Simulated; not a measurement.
# ZnSe (F-43m): G0W0 quasiparticle calculation, by script

How far does GW move the levels of ZnSe (F-43m)? A script is to give a G0W0 quasiparticle calculation; the system is ZnSe (F-43m).

All numbers are computed with the Python package of the program. Level of theory: G0W0 on DFT LDA, plane waves, PAW.

## (1) Starting point

Symmetry: F-43m, No. 216, cubic system. The conventional cell has a = 5.668 Å, b = 5.668 Å, c = 5.668 Å, α = 90.00°, β = 90.00°, γ = 90.00°. Zn (site symmetry -43m) is surrounded by 4 Se at 2.45 Å. Se (site symmetry -43m) is surrounded by 4 Zn at 2.45 Å.

The script holds or builds the structure itself.

## (2) Script

Contents of gw_znse.py:

```python
# -*- coding: utf-8 -*-
"""Quasiparticle gap of ZnSe by G0W0."""

import dft as az

lattice = az.Lattice.of(
    (0.0, 2.8338, 2.8338),
    (2.8338, 0.0, 2.8338),
    (2.8338, 2.8338, 0.0),
)
sites = [
    ("Zn", (0.0, 0.0, 0.0)),
    ("Se", (0.25, 0.25, 0.25)),
]
cell = az.Crystal(lattice=lattice)
for symbol, position in sites:
    cell = cell.atom(symbol, position)

model = (
    cell.calculation()
    .functional("lda")
    .kpoints(4)
    .occupations("fixed")
    .gw(empty_bands=80, screening_cutoff=80, quasiparticle_bands=("v1", "c1"))
)
events = []
out = model.session().plan().execute(on_event=events.append, runs_dir="gw_run")
gw = next(e["data"] for e in events if e["event"] == "gw_qp")
top = gw["frontier_bands"]["highest_filled_band"]
for qp in gw["qp"]:
    if qp["ik"] == 0:
        print("band", qp["band"], "shift", round(qp["e_qp_ev"] - qp["eps_ks_ev"], 3), "eV, Z =", round(qp["z"], 3))
for key, label in (("eps_ks_ev", "Kohn-Sham"), ("e_qp_ev", "G0W0")):
    filled = max(qp[key] for qp in gw["qp"] if qp["band"] <= top)
    empty = min(qp[key] for qp in gw["qp"] if qp["band"] > top)
    print(f"{label} gap on the mesh: {empty - filled:.3f} eV")
print("static dielectric eigenvalues (RPA, this mesh):", [round(e, 3) for e in gw["screening"][0]["eps_tensor_eigenvalues"]])
```

## (3) What the engine is handed

The package turns the script's settings into the engine's input:

```yaml
crystal:
  lattice:
    - [0.0, 2.8338, 2.8338]
    - [2.8338, 0.0, 2.8338]
    - [2.8338, 2.8338, 0.0]
  atoms:
    - { symbol: Zn, position: [0.0, 0.0, 0.0] }
    - { symbol: Se, position: [0.25, 0.25, 0.25] }
kpoints:
  mp_grid:
    grid: [4, 4, 4]
hamiltonian:
  xc: lda
scf:
  occupations:
    method: fixed
gw:
  n_empty_bands: 80
  ecut_chi: 80.0
  qp_bands: [v1, c1]
```

## (4) The run

The run is started by

```console
python gw_znse.py
```

Without the output at hand: what should come out? Wanted: free energy of the DFT start; gap on the mesh; quasiparticle gap.

The runs gave:

| quantity | value |
| --- | --- |
| free energy of the DFT start | -8630.7495 eV (-4315.3748 eV/atom) |
| gap on the mesh (DFT) | 1.01 eV |
| quasiparticle gap | 2.235 eV |

In words: A measured gap of ZnSe is 2.695 eV (an exciton energy, a little under the gap; 300 K; “Alloy Disordering Effects on the Thermal Conductivity and Energy Gap Temperature Dependence of Cd1−xZnxSe Ternary Crystals Grown by the Bridgman Method”, 2023, pmc:10253836); the calculated 2.23 eV misses it by -17.1 %. That is the quasiparticle gap on this mesh. On the mesh the gap is 1.01 eV; the true edges may lie between its points. Notes:
- The k-point mesh is coarse, and energy and stress weren't tested for convergence.
- Mesh, empty bands and screening cutoff are small, so the quasiparticle gap isn't converged, and it is read on the mesh points alone.

**Sources of the measured values.**

“Alloy Disordering Effects on the Thermal Conductivity and Energy Gap Temperature Dependence of Cd1−xZnxSe Ternary Crystals Grown by the Bridgman Method”, 2023, pmc:10253836 reports, for a bulk crystal of ZnSe at 300 K: band gap 2.695 ± 0.003 eV (an exciton energy, a little under the gap).

Two timed runs behind this (inputs of 2 atoms) took 12 s of wall time each, on one thread of Arm Neoverse V1. The hosts were shared, and the program was a development build.
